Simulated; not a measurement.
# TiSi: where the electrons are, part 2 of 2

Aim: see in TiSi how the density differs from that of free atoms, which states sit where, how the density follows a moved atom, how compression changes the bonding charge and how the functional moves the density. The geometry is as listed and is not relaxed.

DFT PBE, scalar-relativistic, plane waves, PAW. Earlier steps stand in the parts before.

## (7) The same cell with r2SCAN

Contents of input.yaml:

```yaml
crystal:
  lattice:
    - [3.618, 0.0, 0.0]
    - [0.0, 6.492, 0.0]
    - [0.0, 0.0, 4.973]
  atoms:
    - { symbol: Ti, position: [0.0, 0.5, 0.0] }
    - { symbol: Ti, position: [0.5, 0.5, 0.5] }
    - { symbol: Ti, position: [0.5, 0.0, 0.5] }
    - { symbol: Ti, position: [0.0, 0.0, 0.0] }
    - { symbol: Si, position: [0.0, 0.766, 0.625] }
    - { symbol: Si, position: [0.0, 0.234, 0.625] }
    - { symbol: Si, position: [0.5, 0.288, 0.078] }
    - { symbol: Si, position: [0.5, 0.712, 0.078] }
basis:
  ecutwfc: 500
  fft_grid_basis: typed
kpoints:
  mp_grid: { grid: [10, 6, 8] }
hamiltonian:
  xc: r2scan
  pseudopotentials: { kind: paw }
scf:
  occupations: { method: gaussian, width: 0.05 }
output:
  forces: true
  stress: true
  eigenvalues: true
  bader: true
  write_density: true
  volumetric_format: npy
```

Run with:

```
$ dft run input.yaml --threads 2 --pin off --max-ram 4096MiB --backend cpu --events-out ev --progress --plain --runs-dir out
```

What it wrote:

```text
Warning: RAYON_NUM_THREADS=2 ignored (pool sized by the plan → 2); use --threads N
Engine: dft, aarch64-unknown-linux-gnu
Pseudopotentials: kind: paw
Pseudopotential: Ti, paw, valence charge 12, recommended cutoff 500 eV (meta_gga), Ti.paw
Pseudopotential: Si, paw, valence charge 4, recommended cutoff 500 eV (meta_gga), Si.paw
Functional definition: r2SCAN
  parameter k0 = 0.174
  parameter k1 = 0.065
  parameter a1 = 4.9479
  exchange = r2scan_x(k0 = k0, k1 = k1, a1 = a1)
  correlation = r2scan_c
Crystal: 8 atoms, lattice volume = 116.806 Å³
Basis set: ecut = 500 eV, 2973 PW (Γ), exchange–correlation on 108×192×160 points (64 copies of the dense FFT grid, shifted against one another)
Bands: 40, of which v1, the nominal top of the filled ones, is band 32 counted from 1 (31 counted from 0)
Symmetry: 4 space group operations
Space group: Pmm2 (ITA 25), of the structure as read, at distance tolerance 4.9e-5 Å
k-points: 120 of 480 (time reversal used)
Non-local potential: Ti, projectors of the file, l = 0: 3, l = 1: 2, l = 2: 3, l = 3: 1
Non-local potential: Si, projectors of the file, l = 0: 2, l = 1: 2, l = 2: 2
PAW form: soft (Blöchl's): semilocal exchange-correlation on the pseudo side does not see the compensation charge
PAW frozen core: Ti, regenerated for the run's functional (the file was generated under x = pbe(κ = 0.804, μ = 0.2195149727645171), c = pbe(β = 0.06672455060314922))
PAW frozen core: Si, regenerated for the run's functional (the file was generated under x = pbe(κ = 0.804, μ = 0.2195149727645171), c = pbe(β = 0.06672455060314922))
PAW one-centre angular grid: Ti, 590 points (default); XC on 160 Gauss nodes
PAW one-centre angular grid: Si, 302 points (default); XC on 160 Gauss nodes
Initial density: superposition of atomic densities (neutral atoms: chi_scale 0, normalization atom), corrected by the library's trained network
Initial wavefunctions: pseudopotential atomic-orbital guess
Functional: x = r2scan, c = r2scan; τ floored in thin density (d = 2e-4 eV/Å³)
SCF iter   1: F=—  HF=-12574.312210 eV  |F-HF|=—  |Δ(HF+E_count)|=         —  Δρ=1.36e-2  dr2=2.15e-1  dr2_τ=1.07e-1  ethr=1.77e-3  ⟨swp⟩=5.9  Hψ=20579  notcnv=0  defer=5
preconditioner: auto → Kerker (q_TF=auto, 2.468 Å⁻¹)  [metal: Δε(μ)=0.008 eV  Ē_g=5.296 eV  σ=0.050 eV  W_gap=0.09  n_scr=32 (ndim 8)  ℏωp=19.4 eV  f_vac=0.000  D(μ)=6.72/eV (n_scr^D=72)]
SCF iter   2: F=—  HF=-12574.497945 eV  |F-HF|=—  |Δ(HF+E_count)|=   1.86e-1  Δρ=5.18e-3  dr2=2.18e-2  dr2_τ=2.90e-3  ethr=3.35e-4  ⟨swp⟩=3.0  Hψ=10272  notcnv=0  defer=263
SCF iter   3: F=—  HF=-12574.503606 eV  |F-HF|=—  |Δ(HF+E_count)|=   5.66e-3  Δρ=3.00e-3  dr2=7.98e-3  dr2_τ=3.22e-4  ethr=3.41e-5  ⟨swp⟩=2.0  Hψ=5172  notcnv=0  defer=263
SCF iter   4: F=—  HF=-12574.507168 eV  |F-HF|=—  |Δ(HF+E_count)|=   3.56e-3  Δρ=2.29e-3  dr2=1.27e-2  dr2_τ=4.94e-4  ethr=1.25e-5  ⟨swp⟩=2.1  Hψ=7093  notcnv=0  defer=263
SCF iter   5: F=—  HF=-12574.506210 eV  |F-HF|=—  |Δ(HF+E_count)|=   9.58e-4  Δρ=3.82e-4  dr2=1.92e-4  dr2_τ=1.10e-5  ethr=1.25e-5  ⟨swp⟩=2.0  Hψ=6092  notcnv=0  defer=263
SCF iter   6: F=—  HF=-12574.506289 eV  |F-HF|=—  |Δ(HF+E_count)|=   7.98e-5  Δρ=3.24e-4  dr2=2.19e-4  dr2_τ=1.04e-5  ethr=3.00e-7  ⟨swp⟩=2.0  Hψ=6400  notcnv=0  defer=263
SCF iter   7: F=—  HF=-12574.506295 eV  |F-HF|=—  |Δ(HF+E_count)|=   5.19e-6  Δρ=8.27e-5  dr2=9.96e-6  dr2_τ=4.48e-7  ethr=3.00e-7  ⟨swp⟩=2.0  Hψ=5489  notcnv=0  defer=263
SCF iter   8: F=—  HF=-12574.506296 eV  |F-HF|=—  |Δ(HF+E_count)|=   1.21e-6  Δρ=9.46e-5  dr2=1.98e-5  dr2_τ=7.76e-7  ethr=1.56e-8  ⟨swp⟩=2.0  Hψ=6625  notcnv=0  defer=263
SCF iter   9: F=—  HF=-12574.506295 eV  |F-HF|=—  |Δ(HF+E_count)|=   1.03e-6  Δρ=1.84e-5  dr2=6.04e-7  dr2_τ=2.02e-8  ethr=1.56e-8  ⟨swp⟩=2.0  Hψ=5617  notcnv=0  defer=263
SCF iter  10: F=-12574.506295 eV  HF=-12574.506295 eV  |F-HF|=2.24e-9  |Δ(HF+E_count)|=   2.58e-7  Δρ=4.05e-6  dr2=2.57e-8  dr2_τ=9.89e-10  ethr=1.56e-10  ⟨swp⟩=9.0  Hψ=21386  notcnv=0
SCF 1 converged in 10 iterations: F = -12574.506295 eV  dr2 = 2.57e-8
SCF converged after 10 iterations
Free energy (F): -12574.506295 eV
Harris-Foulkes:  -12574.506295 eV  (|F-HF|=2.24e-9)
Internal energy: -12574.497460 eV  (E = F + TS)
E sigma→0 (E₀):  -12574.501877 eV
Entropy (-TS):   -0.008835 eV (-1.104 meV/atom)
Fermi energy:    12.918497 eV
--- Per-component energies (eV) ---
  E_band       = -581.734507
  E_kinetic    = 1280.154595
  E_local      = -3791.736472  (includes V_loc(G=0)·N_el)
  E_nonlocal   = 135.009334
  E_hartree    = 1616.641508
  E_xc         = -589.361117
  E_vxc        = -748.071593  (∫ρ·V_xc dr)
  E_paw        = -6308.533588  (= ΣΔE_a)
  E_vpaw       = -736.024900  (= ΣTr[D̂ρ^β])
  E_aug_tail   = 0.000391  (compensation charges beyond the density's cutoff)
  E_vtau       = 45.649714  (kinetic-family band-sum trace: ∫τ·v_τ [+ j·A + Jᵃ·Aᵃ] dr)
  E_ewald      = -4915.352550
  E_core_change = -1.319561  (= ΣΔE_core)
  E_smearing   = -0.008835  (= −TS)
  E_closure    = 0.000000  (closes the sum)
  Σ components = -12574.506295   (vs F -12574.506295, Δ=0.00e0)
--- Forces (eV/Å), atoms counted from 1 ---
  atom   1  Ti     0.00000000    -0.00000000    -0.36160998
  atom   2  Ti    -0.00000000    -0.00000000     1.96858712
  atom   3  Ti     0.00000000    -0.00000000    -0.60604309
  atom   4  Ti    -0.00000000     0.00000000     2.63495722
  atom   5  Si     0.00000000    -1.38451260    -1.30351472
  atom   6  Si    -0.00000000     1.38451260    -1.30351472
  atom   7  Si     0.00000000    -3.46266822    -0.51452544
  atom   8  Si    -0.00000000     3.46266822    -0.51452544
  max |Σ_I F_I| component: 1.89e-4 eV/Å
--- Stress (GPa, compression-positive) ---
       17.786143      -0.000000      -0.000000
       -0.000000      28.280887      -0.000000
       -0.000000      -0.000000       3.868387
  P = ⅓ Tr σ = 16.6451 GPa (166.451 kbar)
--- Band table (eV; the first three rows and the last of 120) ---
  k-point 0: bands = ["-45.9887", "-45.8977", "-45.8036", "-45.4329", "-21.3383", "-21.3088", "-21.2380", "-21.2291", "-21.1683", "-21.1558", "-21.0217", "-21.0106", "-20.9880", "-20.8426", "-20.7353", "-20.7302", "1.1788", "3.9633", "4.9039", "7.1135", "7.3795", "8.1446", "8.6628", "9.7965", "9.8113", "11.3631", "11.5869", "11.7030", "12.1389", "12.2622", "12.7893", "12.9575", "13.5247", "13.9014", "14.2516", "14.4842", "14.7380", "14.7480", "14.9692", "15.7685"]
  k-point 1: bands = ["-45.9886", "-45.8969", "-45.8044", "-45.4330", "-21.3321", "-21.2991", "-21.2365", "-21.2273", "-21.1689", "-21.1511", "-21.0266", "-21.0218", "-20.9884", "-20.8445", "-20.7364", "-20.7356", "1.2732", "4.0176", "4.7276", "6.9463", "7.0390", "8.4438", "8.7466", "9.8718", "10.2565", "11.4020", "11.6131", "11.8026", "12.1442", "12.1715", "12.8045", "13.0193", "13.2513", "13.9175", "14.2375", "14.2873", "14.5520", "14.6382", "14.7101", "15.9511"]
  k-point 2: bands = ["-45.9882", "-45.8948", "-45.8066", "-45.4334", "-21.3171", "-21.2709", "-21.2328", "-21.2228", "-21.1707", "-21.1377", "-21.0532", "-21.0404", "-20.9895", "-20.8491", "-20.7520", "-20.7365", "1.5469", "4.1743", "4.2178", "6.4096", "6.9361", "8.4589", "9.3463", "10.0451", "11.2256", "11.4660", "11.6791", "11.8343", "12.0109", "12.2485", "12.7446", "12.8516", "13.2123", "13.8013", "13.9782", "14.1049", "14.1258", "14.2574", "14.6053", "15.3459"]
  k-point 119: bands = ["-45.9845", "-45.8885", "-45.8067", "-45.4300", "-21.3403", "-21.3010", "-21.2983", "-21.2631", "-21.1900", "-21.1492", "-21.0268", "-21.0144", "-21.0141", "-20.8845", "-20.7462", "-20.7361", "4.5108", "4.8572", "5.1577", "5.2239", "7.4914", "7.8091", "7.9418", "8.0948", "10.1752", "10.2342", "10.8458", "11.3351", "11.8150", "12.3935", "12.3950", "12.4968", "13.4151", "13.6523", "13.9449", "14.3176", "14.5158", "14.9789", "15.1595", "15.2583"]
--- Bader charges: 8 sites ---
  site symbol  charge [e]  shift [e]
     0     Ti      0.9516     0.0054
     1     Ti      1.2024     0.0043
     2     Ti      1.1104     0.0027
     3     Ti      1.1421     0.0044
     4     Si     -1.1690     0.0034
     5     Si     -1.1690     0.0034
     6     Si     -1.0343     0.0051
     7     Si     -1.0343     0.0051
  estimated error of the sums over rays = 8.2e-4 e
```

Run time: 3.3 min. Hardware: 2 threads of Arm Neoverse N1, shared host; peak memory 0.87 GiB.

Density with r2SCAN less that of the base run, valid outside the PAW spheres.

The difference in a lattice plane of the grid's cell (edges 6.49 and 4.97 Å, at 0.000 of the third edge), which holds Ti and Si.

Values in 10⁻³ e/Å³, 10 rows by 12 columns:
```
-16.31  -4.36  -1.01   4.43  -3.75 -11.81  -9.83 -11.81  -3.75   4.43  -1.01  -4.36
 -7.13  -2.99  -1.21  -2.42  -1.96  -5.02  -4.44  -5.02  -1.96  -2.42  -1.21  -2.99
  5.24   2.79 -10.73 -16.42  -2.76   4.57   4.76   4.57  -2.76 -16.42 -10.73   2.79
  5.65   3.50 -14.08 -15.60  -2.51   6.27   5.20   6.27  -2.51 -15.60 -14.08   3.50
  3.85   3.91  -1.57  -8.32   1.28   3.49   2.05   3.49   1.28  -8.32  -1.57   3.91
  3.72   3.19   1.19  -1.24   0.63   0.97   1.19   0.97   0.63  -1.24   1.19   3.19
  1.37   0.59  -1.22  -2.38  -1.66  -1.09  -1.05  -1.09  -1.66  -2.38  -1.22   0.59
 -5.69  -5.75  -4.48  -2.94  -4.65  -6.75  -5.61  -6.75  -4.65  -2.94  -4.48  -5.75
-11.87  -2.90  -4.78   0.91  -5.43 -11.84  -8.96 -11.84  -5.43   0.91  -4.78  -2.90
-45.81  -4.90  -4.25   4.22  -5.52  -8.99 -42.36  -8.99  -5.52   4.22  -4.25  -4.90
```
Columns run along the first of these edges and rows up along the second, over one cell in 12 and 10 even steps from the bottom left corner. Atoms in the plane (fractional): Ti at (0.50, 0.00), Ti at (0.00, 0.00), Si at (0.77, 0.62), Si at (0.23, 0.62).

*What differs between the two levels of theory?*

- r2SCAN has more density 1.6 Å from a Ti nucleus (up to 0.007 e/Å³) and less at the edge of the Ti core regions (by 0.01 e/Å³).
- Bader charges are Ti +0.86 to +1.10 and Si −1.06 to −0.94 e with PBE and Ti +0.95 to +1.20 and Si −1.17 to −1.03 e with r2SCAN.

## (8) Results

The summary covers parts 1 to 2.

```
                          quantity                                                                     value
                   gap on the mesh                                                              none (metal)
                          pressure                                                                  17.5 GPa
                     Bader charges                                    Ti +0.86 to +1.10, Si -1.06 to -0.94 e
     the states at the Fermi level                                             Ti 3d (80 %) and Si 3p (20 %)
stiffness against the shift of Ti3                                                                13.4 eV/Å²
                    at 94 % volume  29.9 GPa, gap none (metal), Bader Ti +0.77 to +1.06, Si -1.02 to -0.89 e
                       with r2SCAN                       gap none (metal), 16.6 GPa, 3.3 min against 2.3 min
```

**Reading.** Si–Ti goes from 2.31 to 2.26 Å with the volume, and the deformation density at its midpoint stays at +0.08 e/Å³. r2SCAN has more density 1.6 Å from a Ti nucleus (up to 0.007 e/Å³) and less at the edge of the Ti core regions (by 0.01 e/Å³).
